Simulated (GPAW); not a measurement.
**La3PbC in GPAW: convergence with plane-wave cutoff (eV)**

Input of the first run (plane-wave cutoff (eV) 300); the others differ in this setting and in those tied to it:

The input run.py:

```python
from ase import Atoms
from ase.dft.bandgap import bandgap
from ase.io import write
from ase.units import GPa
from gpaw import GPAW, PW

atoms = Atoms(['Pb', 'La', 'La', 'La', 'C'],
              cell=[[5.2391679967, 0.0, 0.0],
                    [0.0, 5.2391679967, 0.0],
                    [0.0, 0.0, 5.2391679967]],
              scaled_positions=[[0.0, 0.0, 0.0],
                                [0.5, 0.5, 0.0],
                                [0.0, 0.5, 0.5],
                                [0.5, 0.0, 0.5],
                                [0.5, 0.5, 0.5]],
              pbc=True)

calc = GPAW(mode=PW(300),
            xc='PBE',
            kpts={'size': (4, 4, 4), 'gamma': True},
            occupations={'name': 'fermi-dirac', 'width': 0.05},
            nbands=53,
            convergence={'density': 1e-05, 'energy': 1e-05},
            maxiter=100,
            txt='gpaw.txt')
atoms.calc = calc
energy = atoms.get_potential_energy()
forces = atoms.get_forces()
stress = atoms.get_stress()
calc.write('gs.gpw')
write('result.traj', atoms)
print(f'Energy: {energy:.6f} eV')
print('Forces (eV/A):')
print(forces.round(4))
print('Stress (GPa):', (stress / GPa).round(3))
print('Fermi level:', round(calc.get_fermi_level(), 4), 'eV')
print(f'Gap: {bandgap(calc)[0]:.4f} eV, direct: {bandgap(calc, direct=True)[0]:.4f} eV')
```

Potentials or basis: GPAW PAW data sets (gpaw-data 1.2.1), pw.

Launch:

```bash
$ OMP_NUM_THREADS=1 python run.py
```

The cell comes from a database or a generator and needn't be the stable form of this composition.

Hardware: 1 thread of Intel(R) Xeon(R) Platinum 8488C (Sapphire Rapids), with other jobs on the host.

| plane-wave cutoff (eV) | energy less the tightest run, at zero smearing (meV/atom) | pressure (GPa) | SCF cycles | CPU time (s) | peak memory (GiB) |
| --- | --- | --- | --- | --- | --- |
| 300 | 228.37 | -3.62 | 13 | 23 | 0.19 |
| 350 | 100.15 | -2.07 | 14 | 28 | 0.21 |
| 400 | 40.13 | -0.94 | 14 | 29 | 0.21 |
| 500 | 7.40 | 0.04 | 14 | 41 | 0.24 |
| 600 | 4.88 | 0.18 | 14 | 50 | 0.28 |
| 700 | 3.91 | 0.16 | 14 | 51 | 0.31 |
| 800 | 2.45 | 0.16 | 14 | 79 | 0.36 |
| 1000 | 0.67 | 0.17 | 14 | 100 | 0.45 |
| 1200 | 0.00 | 0.18 | 14 | 130 | 0.51 |

Against the tightest run, the energy stays within 1 meV/atom from 1000 on; the pressure stays within 0.1 GPa from 600 on. The tightest run that finished is the yardstick and may itself not be fully converged.

Caveat, for the tightest run too: one-centre terms of the f shell are cut off. The run has no spin-orbit coupling, so splittings on La, Pb are missing.
